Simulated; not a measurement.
# Hg2H2Pd: what a guessed cell relaxes into, part 2 of 4

Where does this trial cell of Hg2H2Pd go when cell and atoms are let free, and does the end survive a random kick?

DFT PBE, scalar-relativistic, plane waves, PAW. Earlier steps stand in the parts before.

## Step 4: Spin check on a coarse mesh

input.yaml

```yaml
crystal:
  lattice:
    - [3.0069836233, 0.0, 0.0]
    - [-1.5034918117, 2.6041242066, 0.0]
    - [0.0, 0.0, 10.0431135752]
  atoms:
    - { symbol: Hg, position: [0.6666666667, 0.3333333333, 0.8377865286] }
    - { symbol: Hg, position: [0.3333333333, 0.6666666667, 0.1622134714] }
    - { symbol: H, position: [0.6666666667, 0.3333333333, 0.4357515088] }
    - { symbol: H, position: [0.3333333333, 0.6666666667, 0.5642484912] }
    - { symbol: Pd, position: [0.0, 0.0, 0.5], spin: 1.0 }
basis:
  ecutwfc: 420
kpoints:
  mp_grid: { grid: [6, 6, 2] }
hamiltonian:
  xc: pbe
scf:
  occupations: { method: gaussian, width: 0.1 }
  lower_state_search: "off"
output:
  forces: true
  stress: true
  eigenvalues: true
  populations: true
magnetization:
  spin_polarized: true
```

Launch:

```sh
> dft run input.yaml --threads 1 --pin off --max-ram 2560MiB --backend cpu --events-out ev --progress --plain --runs-dir out
```

Output, cut to the lines that bear on the results:

```text
[...]
SCF converged after 14 iterations
Magnetization: -0.0000 μB (30.0000 up, 30.0000 down)
Absolute magnetization: 0.0000 μB (∫|ρ↑−ρ↓|, with the PAW one-centre terms)
Spin contamination: 0.0000 ħ² per cell (⟨S²⟩ above its minimum at these occupations)
[...]
       -0.000000       0.029530      -0.000000
        0.000000      -0.000000       0.164422
  P = ⅓ Tr σ = 0.0745 GPa (0.745 kbar)
--- Band table (eV; the first three rows and the last of 28) ---
[...]
--- Löwdin populations: 5 sites ---
  site symbol       q [e]    m [muB]
     0     Hg     19.6360     0.0000
     1     Hg     19.6360     0.0000
     2      H      1.3611    -0.0000
     3      H      1.3611    -0.0000
     4     Pd     17.3109    -0.0000
  spilling = 0.011582 (of n_electrons = 60.000000)
```

Run time: 3.6 s. Hardware: 1 thread of Intel Xeon 6975P-C (Granite Rapids), shared host; peak memory 0.44 GiB.

Site by site:

```
atom  Löwdin electrons
 Hg1             19.64
 Hg2             19.64
  H3              1.36
  H4              1.36
 Pd5             17.31
```

The Löwdin counts miss 0.69 of the 60 electrons, which the atomic orbitals do not span, so they are no charges.

The same cell is solved with trial moments on Pd. The largest site moment that stays is 0.00 μB and the cell's total 0.00 μB. The workflow keeps spin only above 0.25 μB on a site, so the next run goes without spin.

## Step 5: Full relaxation

The end of the coarse run is made exact in the group found at a tolerance of 0.06 Å and reduced to its primitive cell.

input.yaml

```yaml
crystal:
  lattice:
    - [3.0069836233, 0.0, 0.0]
    - [-1.5034918117, 2.6041242066, 0.0]
    - [0.0, 0.0, 10.0431135752]
  atoms:
    - { symbol: Hg, position: [0.6666666667, 0.3333333333, 0.8377865286] }
    - { symbol: Hg, position: [0.3333333333, 0.6666666667, 0.1622134714] }
    - { symbol: H, position: [0.6666666667, 0.3333333333, 0.4357515088] }
    - { symbol: H, position: [0.3333333333, 0.6666666667, 0.5642484912] }
    - { symbol: Pd, position: [0.0, 0.0, 0.5] }
basis:
  ecutwfc: 420
kpoints:
  mp_grid: { grid: [12, 12, 4] }
hamiltonian:
  xc: pbe
scf:
  occupations: { method: gaussian, width: 0.1 }
output:
  forces: true
  stress: true
  eigenvalues: true
  write_density: true
  write_potential: true
  elf: true
  volumetric_format: npy
relax:
  adjacent_minimum: "off"
  f_tol: 0.01
  max_steps: 80
  cell: { stress_tol: 0.05 }
```

Launch:

```sh
> dft run input.yaml --threads 1 --pin off --max-ram 2560MiB --backend cpu --events-out ev --progress --plain --runs-dir out
```

Output:

```text
Warning: RAYON_NUM_THREADS=1 ignored (pool sized by the plan → 1); use --threads N
[... 10 set-up lines as earlier in the session ...]
Crystal: 5 atoms, lattice volume = 78.643 Å³
Basis set: ecut = 420 eV, 1497 PW (Γ), exchange–correlation on 48×48×144 points (8 copies of the dense FFT grid, shifted against one another)
Bands: 36, of which v1, the nominal top of the filled ones, is band 30 counted from 1 (29 counted from 0)
[... 1 set-up line as earlier in the session ...]
Space group: P-3m1 (ITA 164), of the structure as read, at distance tolerance 4.3e-5 Å
k-points: 69 of 576
[... 10 set-up lines as earlier in the session ...]
SCF iter   1: F=—  HF=-34631.206828 eV  |F-HF|=—  |Δ(HF+E_count)|=         —  Δρ=2.80e-3  dr2=5.55e-3  ethr=1.77e-3  ⟨swp⟩=5.9  Hψ=9677  notcnv=0
preconditioner: auto → Kerker (q_TF=auto, 2.608 Å⁻¹)  [metal: Δε(μ)=0.059 eV  Ē_g=10.286 eV  σ=0.100 eV  W_gap=0.30  n_scr=26 (ndim 8)  ℏωp=25.1 eV  f_vac=0.002  D(μ)=1.27/eV (n_scr^D=4)]
SCF iter   2: F=—  HF=-34631.207480 eV  |F-HF|=—  |Δ(HF+E_count)|=   6.52e-4  Δρ=1.31e-3  dr2=1.02e-3  ethr=9.25e-6  ⟨swp⟩=2.0  Hψ=3786  notcnv=0
SCF iter   3: F=—  HF=-34631.207666 eV  |F-HF|=—  |Δ(HF+E_count)|=   1.86e-4  Δρ=5.29e-4  dr2=4.17e-4  ethr=1.70e-6  ⟨swp⟩=2.7  Hψ=3908  notcnv=0
SCF iter   4: F=—  HF=-34631.207681 eV  |F-HF|=—  |Δ(HF+E_count)|=   1.50e-5  Δρ=1.99e-4  dr2=1.11e-4  ethr=6.95e-7  ⟨swp⟩=1.7  Hψ=2491  notcnv=0
SCF iter   5: F=—  HF=-34631.207673 eV  |F-HF|=—  |Δ(HF+E_count)|=   8.17e-6  Δρ=8.13e-5  dr2=1.97e-5  ethr=1.85e-7  ⟨swp⟩=2.0  Hψ=2898  notcnv=0
SCF iter   6: F=—  HF=-34631.207683 eV  |F-HF|=—  |Δ(HF+E_count)|=   9.84e-6  Δρ=2.05e-5  dr2=5.47e-7  ethr=3.29e-8  ⟨swp⟩=1.3  Hψ=2445  notcnv=0
SCF iter   7: F=-34631.207683 eV  HF=-34631.207683 eV  |F-HF|=6.15e-8  |Δ(HF+E_count)|=   1.56e-8  Δρ=4.77e-6  dr2=7.70e-8  ethr=1.67e-10  ⟨swp⟩=11.3  Hψ=15502  notcnv=0
SCF 1 converged in 7 iterations: F = -34631.207683 eV  dr2 = 7.70e-8
relax step   1: F+E_penalty+E_count = -34631.20768263 eV  Δ(F+E_penalty+E_count) = +0.000e0 eV  max|allowed force component| = 4.876e-2 eV/Å  Δτ_max = 0.0000 Å  P = +0.528 GPa  Ω = 78.643 Å³  (7 SCF iters, dr2 threshold 1.00e-7 eV, accepted)
Crystal: 5 atoms, lattice volume = 79.187 Å³
Basis set: ecut = 420 eV, 1533 PW (Γ), exchange–correlation on 48×48×144 points (8 copies of the dense FFT grid, shifted against one another)
Initial density: handed on by an earlier stage of this run
Initial wavefunctions: those handed on with the density
iter 1 solved again at ethr=4.32e-6 eV; its pass at ethr=3.10e-3 eV (dr2=2.59e-3 eV) is discarded
SCF iter   1: F=—  HF=-34631.212114 eV  |F-HF|=—  |Δ(HF+E_count)|=         —  Δρ=1.70e-3  dr2=2.15e-3  ethr=4.32e-6  ⟨swp⟩=1.8  Hψ=12207  notcnv=0
preconditioner: auto → Kerker (q_TF=auto, 2.605 Å⁻¹)  [metal: Δε(μ)=0.027 eV  Ē_g=10.188 eV  σ=0.100 eV  W_gap=0.15  n_scr=26 (ndim 8)  ℏωp=25.0 eV  f_vac=0.004  D(μ)=1.11/eV (n_scr^D=4)]
SCF iter   2: F=—  HF=-34631.211852 eV  |F-HF|=—  |Δ(HF+E_count)|=   2.62e-4  Δρ=8.35e-4  dr2=3.68e-4  ethr=3.58e-6  ⟨swp⟩=2.0  Hψ=2708  notcnv=0
SCF iter   3: F=—  HF=-34631.211845 eV  |F-HF|=—  |Δ(HF+E_count)|=   6.66e-6  Δρ=3.11e-4  dr2=1.82e-4  ethr=6.13e-7  ⟨swp⟩=2.0  Hψ=3931  notcnv=0
SCF iter   4: F=—  HF=-34631.211845 eV  |F-HF|=—  |Δ(HF+E_count)|=   2.86e-7  Δρ=9.51e-5  dr2=5.54e-5  ethr=3.04e-7  ⟨swp⟩=1.0  Hψ=2484  notcnv=0
SCF iter   5: F=—  HF=-34631.211843 eV  |F-HF|=—  |Δ(HF+E_count)|=   2.27e-6  Δρ=4.39e-5  dr2=8.26e-6  ethr=9.24e-8  ⟨swp⟩=1.1  Hψ=2488  notcnv=0
SCF iter   6: F=-34631.211842 eV  HF=-34631.211842 eV  |F-HF|=1.35e-7  |Δ(HF+E_count)|=   6.47e-7  Δρ=1.57e-5  dr2=3.30e-7  ethr=8.33e-10  ⟨swp⟩=7.0  Hψ=15136  notcnv=0
SCF 2 converged in 6 iterations: F = -34631.211842 eV  dr2 = 3.30e-7
relax step   2: F+E_penalty+E_count = -34631.21184182 eV  Δ(F+E_penalty+E_count) = -4.159e-3 eV  max|allowed force component| = 1.234e-2 eV/Å  Δτ_max = 0.0368 Å  P = -0.125 GPa  Ω = 79.187 Å³  energy of the carried Pulay correction = -3.334e-4 eV  (6 SCF iters, dr2 threshold 5.00e-7 eV, accepted)
Crystal: 5 atoms, lattice volume = 78.814 Å³
iter 1 solved again at ethr=1.51e-6 eV; its pass at ethr=3.10e-3 eV (dr2=9.04e-4 eV) is discarded
SCF iter   1: F=—  HF=-34631.212683 eV  |F-HF|=—  |Δ(HF+E_count)|=         —  Δρ=7.15e-4  dr2=6.90e-4  ethr=1.51e-6  ⟨swp⟩=2.1  Hψ=10910  notcnv=0
preconditioner: auto → Kerker (q_TF=auto, 2.607 Å⁻¹)  [metal: Δε(μ)=0.038 eV  Ē_g=10.191 eV  σ=0.100 eV  W_gap=0.21  n_scr=26 (ndim 8)  ℏωp=25.1 eV  f_vac=0.006  D(μ)=1.07/eV (n_scr^D=4)]
SCF iter   2: F=—  HF=-34631.212621 eV  |F-HF|=—  |Δ(HF+E_count)|=   6.25e-5  Δρ=3.42e-4  dr2=1.02e-4  ethr=1.15e-6  ⟨swp⟩=2.0  Hψ=2711  notcnv=0
SCF iter   3: F=—  HF=-34631.212618 eV  |F-HF|=—  |Δ(HF+E_count)|=   2.16e-6  Δρ=1.46e-4  dr2=5.28e-5  ethr=1.70e-7  ⟨swp⟩=1.7  Hψ=2578  notcnv=0
SCF iter   4: F=—  HF=-34631.212616 eV  |F-HF|=—  |Δ(HF+E_count)|=   2.84e-6  Δρ=5.64e-5  dr2=5.07e-6  ethr=8.81e-8  ⟨swp⟩=1.1  Hψ=2490  notcnv=0
SCF iter   5: F=—  HF=-34631.212615 eV  |F-HF|=—  |Δ(HF+E_count)|=   6.79e-7  Δρ=4.63e-5  dr2=2.82e-6  ethr=8.45e-9  ⟨swp⟩=2.0  Hψ=4132  notcnv=0
SCF iter   6: F=-34631.212615 eV  HF=-34631.212615 eV  |F-HF|=4.44e-9  |Δ(HF+E_count)|=   2.77e-7  Δρ=7.01e-6  dr2=5.87e-8  ethr=2.40e-10  ⟨swp⟩=6.3  Hψ=14944  notcnv=0
SCF 3 converged in 6 iterations: F = -34631.212615 eV  dr2 = 5.87e-8
relax step   3: F+E_penalty+E_count = -34631.21261467 eV  Δ(F+E_penalty+E_count) = -7.729e-4 eV  max|allowed force component| = 1.914e-3 eV/Å  Δτ_max = 0.0150 Å  P = -0.040 GPa  Ω = 78.814 Å³  energy of the carried Pulay correction = -1.049e-4 eV  (6 SCF iters, dr2 threshold 1.44e-7 eV, accepted)
Crystal: 5 atoms, lattice volume = 78.646 Å³
iter 1 solved again at ethr=3.72e-7 eV; its pass at ethr=3.10e-3 eV (dr2=2.23e-4 eV) is discarded
SCF iter   1: F=—  HF=-34631.212787 eV  |F-HF|=—  |Δ(HF+E_count)|=         —  Δρ=2.67e-4  dr2=2.04e-4  ethr=3.72e-7  ⟨swp⟩=2.0  Hψ=10481  notcnv=0
preconditioner: auto → Kerker (q_TF=auto, 2.608 Å⁻¹)  [metal: Δε(μ)=0.038 eV  Ē_g=10.197 eV  σ=0.100 eV  W_gap=0.21  n_scr=26 (ndim 8)  ℏωp=25.1 eV  f_vac=0.006  D(μ)=1.07/eV (n_scr^D=4)]
SCF iter   2: F=—  HF=-34631.212772 eV  |F-HF|=—  |Δ(HF+E_count)|=   1.45e-5  Δρ=1.11e-4  dr2=3.71e-5  ethr=3.39e-7  ⟨swp⟩=2.0  Hψ=2677  notcnv=0
SCF iter   3: F=—  HF=-34631.212773 eV  |F-HF|=—  |Δ(HF+E_count)|=   1.07e-6  Δρ=5.46e-5  dr2=2.29e-5  ethr=6.19e-8  ⟨swp⟩=1.2  Hψ=2501  notcnv=0
SCF iter   4: F=—  HF=-34631.212767 eV  |F-HF|=—  |Δ(HF+E_count)|=   6.39e-6  Δρ=3.44e-5  dr2=2.09e-6  ethr=3.81e-8  ⟨swp⟩=1.0  Hψ=2485  notcnv=0
SCF iter   5: F=—  HF=-34631.212772 eV  |F-HF|=—  |Δ(HF+E_count)|=   5.26e-6  Δρ=2.86e-5  dr2=9.24e-7  ethr=3.48e-9  ⟨swp⟩=2.0  Hψ=3969  notcnv=0
SCF iter   6: F=-34631.212772 eV  HF=-34631.212772 eV  |F-HF|=2.20e-9  |Δ(HF+E_count)|=   1.02e-7  Δρ=2.94e-6  dr2=1.33e-8  ethr=2.92e-11  ⟨swp⟩=6.1  Hψ=14817  notcnv=0
SCF 4 converged in 6 iterations: F = -34631.212772 eV  dr2 = 1.33e-8
relax step   4: F+E_penalty+E_count = -34631.21277223 eV  Δ(F+E_penalty+E_count) = -1.576e-4 eV  max|allowed force component| = 1.721e-3 eV/Å  Δτ_max = 0.0013 Å  P = -0.006 GPa  Ω = 78.646 Å³  energy of the carried Pulay correction = -1.649e-6 eV  (6 SCF iters, dr2 threshold 1.75e-8 eV, accepted)
Initial wavefunctions: pseudopotential atomic-orbital guess (no wavefunctions were taken with the density)
iter 1 solved again at ethr=1.12e-8 eV; its pass at ethr=3.10e-3 eV (dr2=6.74e-6 eV) is discarded
SCF iter   1: F=—  HF=-34631.212580 eV  |F-HF|=—  |Δ(HF+E_count)|=         —  Δρ=1.75e-4  dr2=5.89e-7  ethr=1.12e-8  ⟨swp⟩=3.6  Hψ=15868  notcnv=0
preconditioner: auto → Kerker (q_TF=auto, 2.608 Å⁻¹)  [metal: Δε(μ)=0.036 eV  Ē_g=10.198 eV  σ=0.100 eV  W_gap=0.20  n_scr=26 (ndim 8)  ℏωp=25.1 eV  f_vac=0.005  D(μ)=1.07/eV (n_scr^D=4)]
SCF iter   2: F=—  HF=-34631.212739 eV  |F-HF|=—  |Δ(HF+E_count)|=   1.59e-4  Δρ=8.89e-5  dr2=1.55e-7  ethr=9.81e-10  ⟨swp⟩=1.3  Hψ=2503  notcnv=0
SCF iter   3: F=—  HF=-34631.212789 eV  |F-HF|=—  |Δ(HF+E_count)|=   5.03e-5  Δρ=1.96e-6  dr2=3.80e-9  ethr=2.59e-10  ⟨swp⟩=2.1  Hψ=3652  notcnv=0
SCF iter   4: F=—  HF=-34631.212789 eV  |F-HF|=—  |Δ(HF+E_count)|=   2.90e-9  Δρ=9.84e-7  dr2=2.54e-9  ethr=6.34e-12  ⟨swp⟩=2.3  Hψ=3838  notcnv=0
SCF iter   5: F=—  HF=-34631.212789 eV  |F-HF|=—  |Δ(HF+E_count)|=  1.82e-10  Δρ=3.76e-7  dr2=8.66e-10  ethr=4.23e-12  ⟨swp⟩=1.0  Hψ=2484  notcnv=0
SCF iter   6: F=—  HF=-34631.212789 eV  |F-HF|=—  |Δ(HF+E_count)|=  2.18e-11  Δρ=2.12e-7  dr2=1.72e-10  ethr=1.44e-12  ⟨swp⟩=1.3  Hψ=2504  notcnv=0
SCF iter   7: F=-34631.212789 eV  HF=-34631.212789 eV  |F-HF|=7.28e-12  |Δ(HF+E_count)|=    0.00e0  Δρ=6.37e-8  dr2=8.28e-12  ethr=1.00e-12  ⟨swp⟩=5.2  Hψ=9952  notcnv=0
SCF 5 converged in 7 iterations: F = -34631.212789 eV  dr2 = 8.28e-12
relax step   5: F+E_penalty+E_count = -34631.21278919 eV  Δ(F+E_penalty+E_count) = -1.696e-5 eV  max|allowed force component| = 1.706e-3 eV/Å  Δτ_max = 0.0000 Å  P = -0.006 GPa  Ω = 78.646 Å³  stress off target by 2.00e-2 GPa  SCF on the basis re-selected at this cell (its energy is not comparable with the rows above)  (7 SCF iters)
basis re-selected at this cell: Δ(F+E_penalty+E_count) = -1.696e-5 eV, ΔP = -0.000 GPa vs the last step (what re-selecting the basis moved, of the pressure what is left beyond the Pulay correction that the steps carried, after the strain that the cell walked since its last selection, with what the two solves' SCF thresholds leave and, on support functions, any second-order correction that the steps lacked; it is no measure of the basis error at this ecutwfc). This SCF's stress stands 2.00e-2 GPa from its target on what of the cell is left free (relax.cell.stress_tol is 5.00e-2 GPa) and its largest allowed force component is 1.71e-3 eV/Å (relax.f_tol is 1.00e-2 eV/Å): within both
SCF converged after 7 iterations
Free energy (F): -34631.212789 eV
Harris-Foulkes:  -34631.212789 eV  (|F-HF|=7.28e-12)
Internal energy: -34631.207414 eV  (E = F + TS)
E sigma→0 (E₀):  -34631.210101 eV
Entropy (-TS):   -0.005376 eV (-1.075 meV/atom)
Fermi energy:    12.391096 eV
--- Per-component energies (eV) ---
  E_band       = -1140.351683
  E_kinetic    = 1747.214468
  E_local      = -8022.429105  (includes V_loc(G=0)·N_el)
  E_nonlocal   = 364.802267
  E_hartree    = 3372.315662
  E_xc         = -627.009210
  E_vxc        = -758.783550  (∫ρ·V_xc dr)
  E_paw        = -23641.028840  (= ΣΔE_a)
  E_vpaw       = -1215.787073  (= ΣTr[D̂ρ^β])
  E_aug_tail   = -0.000179  (compensation charges beyond the density's cutoff)
  E_ewald      = -7825.072476
  E_smearing   = -0.005376  (= −TS)
  E_closure    = 0.000000  (closes the sum)
  Σ components = -34631.212789   (vs F -34631.212789, Δ=0.00e0)
--- Forces (eV/Å), atoms counted from 1 ---
  atom   1  Hg    -0.00000000    -0.00000000     0.00170645
  atom   2  Hg     0.00000000     0.00000000    -0.00170645
  atom   3  H     -0.00000000    -0.00000000     0.00127294
  atom   4  H      0.00000000     0.00000000    -0.00127294
  atom   5  Pd    -0.00000000     0.00000000     0.00000000
  max |Σ_I F_I| component: 5.20e-18 eV/Å
--- Stress (GPa, compression-positive) ---
        0.000627       0.000000       0.000000
        0.000000       0.000627       0.000000
        0.000000       0.000000      -0.020033
  P = ⅓ Tr σ = -0.0063 GPa (-0.063 kbar)
--- Band table (eV; the first three rows and the last of 69) ---
  k-point 0: bands = ["-102.3497", "-102.3497", "-72.3570", "-50.7777", "-50.7762", "-50.7762", "-50.7760", "-50.7760", "-50.7757", "-38.1416", "-38.1416", "-37.8982", "2.8748", "3.8504", "3.9168", "5.3913", "5.3913", "5.4024", "5.4024", "5.6871", "6.3477", "6.3477", "6.4065", "6.4065", "6.4780", "8.7696", "8.7696", "9.1544", "10.2461", "10.3015", "10.3015", "13.0941", "16.4117", "21.7602", "23.9011", "26.1569"]
  k-point 1: bands = ["-102.3497", "-102.3497", "-72.3570", "-50.7777", "-50.7762", "-50.7762", "-50.7760", "-50.7760", "-50.7756", "-38.1416", "-38.1416", "-37.8982", "2.8927", "3.7912", "3.9494", "5.3913", "5.3913", "5.4025", "5.4025", "5.5805", "6.3481", "6.3481", "6.4061", "6.4061", "6.6852", "8.7696", "8.7696", "9.1108", "10.0675", "10.3015", "10.3015", "13.2847", "16.4617", "21.0858", "24.9651", "26.2292"]
  k-point 2: bands = ["-102.3497", "-102.3497", "-72.3570", "-50.7777", "-50.7762", "-50.7762", "-50.7760", "-50.7760", "-50.7756", "-38.1416", "-38.1416", "-37.8982", "2.9119", "3.7466", "3.9660", "5.3912", "5.3912", "5.4026", "5.4026", "5.5028", "6.3485", "6.3485", "6.4057", "6.4057", "6.8765", "8.7696", "8.7696", "9.0471", "9.9120", "10.3016", "10.3016", "13.4605", "16.5212", "20.6049", "26.3460", "26.5671"]
  k-point 68: bands = ["-102.3471", "-102.3471", "-72.3450", "-50.8216", "-50.8214", "-50.8214", "-50.8212", "-50.7692", "-50.7692", "-38.2296", "-38.2296", "-37.8805", "5.4038", "5.4249", "5.4249", "5.5548", "5.5548", "5.5787", "5.5801", "5.7067", "6.1693", "6.1693", "6.2359", "6.2359", "9.1491", "9.1491", "10.1184", "12.7631", "12.7631", "13.6339", "13.6339", "15.0012", "15.3478", "15.9910", "15.9910", "17.4702"]
--- Relaxed structure (4 steps of the walk, 4 accepted, 1 SCFs on fresh bases) ---
  F+E_penalty+E_count = -34631.21278919 eV   max|allowed force component| = 1.706e-3 eV/Å   (the final SCF, on the basis selected at the relaxed cell)
  cell:  # Å, volume = 78.6459 Å³
    - [3.0224174309910348, 2.90156587151589e-11, -9.676548858031192e-19]
    - [-1.5112087155206455, 2.617490276064629, 4.838274429015657e-19]
    - [-3.2318991843872173e-18, -3.0977560436031195e-29, 9.941145121927743]
  atoms:
    - { symbol: Hg, position: [0.6666666666666665, 0.33333333333333326, 0.8327001627072117] }
    - { symbol: Hg, position: [0.3333333333333332, 0.6666666666666666, 0.16729983729278808] }
    - { symbol: H, position: [0.6666666666666665, 0.33333333333333326, 0.43520272216806444] }
    - { symbol: H, position: [0.3333333333333332, 0.6666666666666666, 0.5647972778319355] }
    - { symbol: Pd, position: [9.62964972193618e-35, -4.437414942703103e-35, 0.5] }
```

Run time: 26 s. Hardware: 1 thread of Intel Xeon 6975P-C (Granite Rapids), shared host; peak memory 0.53 GiB.

Relaxation path:

```
step  E - E(step 1) (eV/cell)  largest force component (eV/Å)  pressure (GPa)  volume (Å³)
   1                   0.0000                          0.0488            0.53        78.64
   2                  -0.0042                          0.0123           -0.12        79.19
   3                  -0.0049                          0.0019           -0.04        78.81
   4                  -0.0051                          0.0017           -0.01        78.65
   5                  -0.0051                          0.0017           -0.01        78.65
```

Step 1 is the start. Step 5 repeats the geometry before it on a plane-wave basis chosen anew for that cell, so its energy need not be comparable with the rows above.

|  | before | after | change |
| --- | --- | --- | --- |
| a (Å) | 3.007 | 3.022 | +0.5 % |
| b (Å) | 3.007 | 3.022 | +0.5 % |
| c (Å) | 10.043 | 9.941 | -1.0 % |
| volume (Å³/atom) | 15.73 | 15.73 | 0.0 % |
| shortest distance (Å) | 1.852 | 1.860 | +0.4 % |
| space group (0.01 Å) | P-3m1 | P-3m1 | same |

Forces and stress were held to the start's 12 operations: a distortion of lower symmetry was not tested.

Density in a lattice plane of the grid's cell (edges 3.02 and 9.94 Å, at 0.333 of the third edge), which holds Hg and H.

Values in e/Å³, 12 rows by 6 columns:
```
 0.22  0.11  0.23  0.95  2.01  0.97
 0.75  0.23  0.88  7.73 16.16  7.76
 0.23  0.11  0.24  1.04  2.25  1.06
 0.06  0.06  0.06  0.07  0.07  0.07
 0.24  0.35  0.24  0.11  0.08  0.12
 0.71  1.37  0.67  0.32  0.34  0.33
 0.24  0.28  0.24  0.40  1.06  0.41
 0.06  0.06  0.06  0.06  0.07  0.06
 0.23  0.34  0.24  0.11  0.08  0.11
 0.76  1.61  0.87  0.26  0.15  0.25
 0.22  0.33  0.23  0.12  0.08  0.11
 0.05  0.05  0.05  0.06  0.07  0.06
```
Columns run along the first of these edges and rows up along the second, over one cell in 6 and 12 even steps from the bottom left corner. Atoms in the plane (fractional): Hg at (0.67, 0.83), H at (0.67, 0.44).

ELF in the same plane.

Values, 12 rows by 6 columns:
```
0.27 0.16 0.27 0.39 0.45 0.39
0.34 0.21 0.34 0.53 0.75 0.53
0.26 0.15 0.26 0.39 0.45 0.39
0.07 0.08 0.07 0.08 0.10 0.08
0.21 0.24 0.21 0.14 0.11 0.14
0.25 0.36 0.24 0.27 0.60 0.28
0.21 0.22 0.21 0.79 0.99 0.76
0.07 0.07 0.07 0.11 0.18 0.11
0.26 0.29 0.26 0.17 0.12 0.16
0.34 0.40 0.34 0.23 0.19 0.23
0.27 0.30 0.27 0.18 0.14 0.18
0.06 0.06 0.06 0.08 0.11 0.08
```
Columns run along the first of these edges and rows up along the second, over one cell in 6 and 12 even steps from the bottom left corner. Atoms in the plane (fractional): Hg at (0.67, 0.83), H at (0.67, 0.44).

Both are smooth fields of the valence electrons: close to the nuclei they are not physical.

Outside the cores ELF peaks at 0.99 at H.

## Step 6: Variant: chi_scale 0.3

input.yaml

```yaml
crystal:
  lattice:
    - [3.022417431, 0.0, 0.0]
    - [-1.5112087155, 2.6174902761, 0.0]
    - [0.0, 0.0, 9.9411451219]
  atoms:
    - { symbol: Hg, position: [0.6666666667, 0.3333333333, 0.8327001627] }
    - { symbol: Hg, position: [0.3333333333, 0.6666666667, 0.1672998373] }
    - { symbol: H, position: [0.6666666667, 0.3333333333, 0.4352027222] }
    - { symbol: H, position: [0.3333333333, 0.6666666667, 0.5647972778] }
    - { symbol: Pd, position: [0.0, 0.0, 0.5] }
basis:
  ecutwfc: 420
kpoints:
  mp_grid: { grid: [12, 12, 4] }
hamiltonian:
  xc: pbe
scf:
  occupations: { method: gaussian, width: 0.1 }
  initial_density: { chi_scale: 0.3 }
output:
  forces: true
  eigenvalues: true
  stress: true
```

Launch:

```sh
> dft run input.yaml --threads 1 --pin off --max-ram 2560MiB --backend cpu --events-out ev --progress --plain --runs-dir out
```

Output, cut to the lines that bear on the results:

```text
Warning: RAYON_NUM_THREADS=1 ignored (pool sized by the plan → 1); use --threads N
[...]
[... 5 set-up lines as earlier in the session ...]
[...]
Crystal: 5 atoms, lattice volume = 78.646 Å³
[...]
  atom   2  Hg     0.00000000     0.00000000    -0.00162535
  atom   3  H      0.00000000    -0.00000000     0.00126671
  atom   4  H     -0.00000000     0.00000000    -0.00126671
  atom   5  Pd    -0.00000000     0.00000000     0.00000000
[...]
--- Stress (GPa, compression-positive) ---
        0.000460       0.000000       0.000000
        0.000000       0.000460       0.000000
       -0.000000       0.000000      -0.020137
  P = ⅓ Tr σ = -0.0064 GPa (-0.064 kbar)
--- Band table (eV; the first three rows and the last of 69) ---
[...]
```

It took 8.9 s on 1 thread of Intel Xeon 6975P-C (Granite Rapids), shared host; peak memory 0.48 GiB.

```
    run     ending  energy change  pressure (GPa)  gap (eV)  force (eV/Å)  cycles   time
 step 5  converged              0             0.0      0.00          0.00       -   26 s
variant  converged   0.0 meV/atom             0.0      0.00          0.00      14  8.9 s
```

The changed start doesn't alter the result here (within 0.5 meV/atom).

[end of part 2 of 4]
